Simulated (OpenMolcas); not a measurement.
# C2H5Br (bromoethane): r2SCAN50/def2-TZVP

Aim: the vertical electron affinity of C2H5Br (bromoethane) at r2SCAN50/def2-TZVP, from 2 runs. 

The calculation is run with OpenMolcas 26.06.

**What was measured.**

From NIST CCCBDB, for the gas: dipole moment 2.03 D.

The runs below are set against these values where they give the same quantity.

## 1. Starting point

C2H5Br has 8 atoms, charge 0, and is taken as a singlet. SMILES: `CCBr`. The shape is that of a PBE0-D4/def2-TZVP optimisation.

Bond lengths: C1–C2 1.506 Å, C2–Br3 1.950 Å, C1–H4 1.095 Å, C1–H5 1.091 Å, C1–H6 1.091 Å, C2–H7 1.088 Å, C2–H8 1.088 Å. Some angles: C1–C2–Br3 111.6°, C1–C2–H7 112.5°, C1–C2–H8 112.5°, Br3–C2–H7 105.3°, Br3–C2–H8 105.3°, C2–C1–H4 109.4°, C2–C1–H5 111.3°, C2–C1–H6 111.3°, H7–C2–H8 109.2°, H4–C1–H5 108.3°.

## 2. Energy and gradient at r2SCAN50/def2-TZVP

The input, job.inp:

```
&gateway
baslib=$CurrDir
coord
8
angstrom
C       -0.429100       0.590100      -0.328800
C        0.243000      -0.639200       0.222500
Br       1.994500      -0.223400       0.972400
H       -1.406200       0.316400      -0.739300
H        0.162900       1.040400      -1.126700
H       -0.582800       1.339300       0.449000
H        0.428800      -1.390300      -0.542500
H       -0.318900      -1.090600       1.037600
basis=def2-TZVP
group=NoSym
&seward
gridinput
Grid=Fine
End of Grid
&scf
ksdft=HYB_MGGA_XC_R2SCAN50
prorbitals=1 1
&alaska
```

The basis set def2-TZVP is read from a file made from the Basis Set Exchange's data (not shown).

Started as:

```
$ export MOLCAS_MEM=1860
$ pymolcas job.inp > job.log
```

Output:

```text
--- Start Module: gateway ---
[...]
--- Stop Module: gateway /rc=_RC_ALL_IS_WELL_ ---
[...]
      Basis functions          140
[...]
--- Start Module: scf ---
[...]
       Convergence after  11 Iterations
[...]
::    Total KS-DFT energy                           -2653.3317378766
[...]
      Total spin, S                                     0.0000000000
[...]
      Total electronic charge=   52.000000
      Total            charge=   -0.000000
[...]
      Dipole Moment (debye):
      Origin of the operator (angstrom)=    1.4213   -0.1668    0.6904
                   X= -2.0733E+00               Y= -2.8685E-01               Z= -9.2670E-01           Total=  2.2890E+00
      Quadrupole Moment (debye*angstrom):
[...]
--- Stop Module: scf /rc=_RC_ALL_IS_WELL_ ---
[...]
--- Start Module: alaska ---
[...]
 *              Molecular gradients               *
 **************************************************
  Irreducible representation: a
 ------------------------------------------------------------------------------------------
                              X                       Y                       Z
 ------------------------------------------------------------------------------------------
  C1                4.27163226877525E-04   -1.44950935077226E-03    4.61922561151518E-04
  C2               -2.51830292548050E-05    2.09013542947112E-03   -3.88660652979489E-04
  BR3               5.62961245200810E-03    9.72900596976523E-04    2.47729026483157E-03
  H4               -5.49788049093802E-03   -1.18980845353234E-03   -2.37708533424974E-03
  H5                3.06393512803660E-03    2.72977501136706E-03   -4.54012084849875E-03
  H6               -1.04521553521408E-03    4.37733839888921E-03    4.15310201350572E-03
  H7                8.98030233461952E-04   -4.63527028070487E-03   -4.49219310524640E-03
  H8               -3.45046198491383E-03   -2.89556135177360E-03    4.70574510143607E-03
[...]
--- Stop Module: alaska /rc=_RC_ALL_IS_WELL_ ---
[...]
```

Run time: 54 s. Hardware: 1 thread of Arm Neoverse V1, shared host; peak memory 1.1 GiB.

## 3. The doublet anion, same level

The input, job.input:

```
>>> EXPORT MOLCAS_PRINT=2
&GATEWAY
BASLIB=$CurrDir
COORD
8
angstrom
C       -0.429100       0.590100      -0.328800
C        0.243000      -0.639200       0.222500
Br       1.994500      -0.223400       0.972400
H       -1.406200       0.316400      -0.739300
H        0.162900       1.040400      -1.126700
H       -0.582800       1.339300       0.449000
H        0.428800      -1.390300      -0.542500
H       -0.318900      -1.090600       1.037600
BASIS=def2-TZVP
GROUP=NoSym
&SEWARD
GRIDINPUT
Grid=Fine
End of Grid
&SCF
UHF
CHARGE=-1
SPIN=2
KSDFT=HYB_MGGA_XC_R2SCAN50
PRORBITALS=1 1
&ALASKA
```

The basis set def2-TZVP is read from a file made from the Basis Set Exchange's data (not shown).

Started as:

```
$ export MOLCAS_MEM=1860
$ pymolcas job.input > job.log
```

Output:

```text
--- Start Module: gateway ---
[...]
--- Stop Module: gateway /rc=_RC_ALL_IS_WELL_ ---
[...]
      Basis functions          140
[...]
--- Start Module: scf ---
[...]
       Convergence after  19 Iterations
[...]
::    Total KS-DFT energy                           -2653.2566771668
[...]
      Total spin, S                                     0.5033031289
[...]
      Total electronic charge=   53.000000
      Total            charge=   -1.000000
[...]
      Dipole Moment (debye):
      Origin of the operator (angstrom)=    1.4213   -0.1668    0.6904
                   X= -2.4253E-01               Y=  4.1837E-01               Z= -1.9417E-01           Total=  5.2111E-01
      Center of Charge (angstrom)
[...]
--- Stop Module: scf /rc=_RC_ALL_IS_WELL_ ---
[...]
--- Start Module: alaska ---
[...]
 *              Molecular gradients               *
 **************************************************
  Irreducible representation: a
 ------------------------------------------------------------------------------------------
                              X                       Y                       Z
 ------------------------------------------------------------------------------------------
  C1                7.89695534840629E-03    1.26219048428489E-02    1.32785411782477E-03
  C2                8.86099361227997E-02    1.87078923674466E-02    3.83966477784079E-02
  BR3              -1.15638832967242E-01   -3.13633389643027E-02   -4.87701147612007E-02
  H4                1.33187228234881E-02   -3.47245171926414E-03    6.96109551321245E-03
  H5               -1.10492292335630E-02   -7.82452499480701E-03    1.28174584665501E-02
  H6                1.39478930726344E-03   -1.28115276673806E-02   -1.34659601581335E-02
  H7                6.79816638813141E-04    1.48999026551517E-02    1.62686423835456E-02
  H8                1.47878419600858E-02    9.24214348023922E-03   -1.35356233401351E-02
[...]
--- Stop Module: alaska /rc=_RC_ALL_IS_WELL_ ---
[...]
```

Wall time 96 s (1 thread of Arm Neoverse V1, shared host); peak memory 1.1 GiB.

## 4. Results

Level: r2SCAN50/def2-TZVP.

| quantity | value |
| --- | --- |
| singlet C2H5Br: total energy | -2653.33174 Eh |
| singlet C2H5Br: dipole moment | 2.29 D |
| singlet C2H5Br: HOMO energy | -9.22 eV |
| singlet C2H5Br: LUMO energy | 1.21 eV |
| singlet C2H5Br: HOMO–LUMO gap | 10.43 eV |
| singlet C2H5Br: largest force on an atom | 0.335 eV/Å |
| doublet anion: total energy | -2653.25668 Eh |
| doublet anion: HOMO energy (highest over α and β) | 2.95 eV |
| doublet anion: LUMO energy (lowest over α and β) | 6.48 eV |
| doublet anion: ⟨S²⟩ | 0.757 |
| vertical electron affinity (to the doublet anion) | -2.043 eV |

**Reading.** This program's gradients are faulty for this kind of reference, so any forces in the log (doublet anion) can't be trusted; the energy can. The anion lies 2.04 eV (47 kcal/mol) above the neutral: the electron isn't bound at this level, and such a value depends on the basis. Without diffuse functions anions come out too high. The largest force (singlet C2H5Br) is 0.34 eV/Å: the shape isn't a stationary point for this species at this level. At r2SCAN50/def2-TZVP: Experiment gives 2.03 D for the dipole moment (NIST CCCBDB), so the computed value is 0.26 D (13 %) too high. Mulliken charges (doublet anion) run from -0.69 on Br3 to +0.03 on H4. The HOMO (doublet anion) lies at positive energy, 2.95 eV; only total energies tell whether the electron is bound.
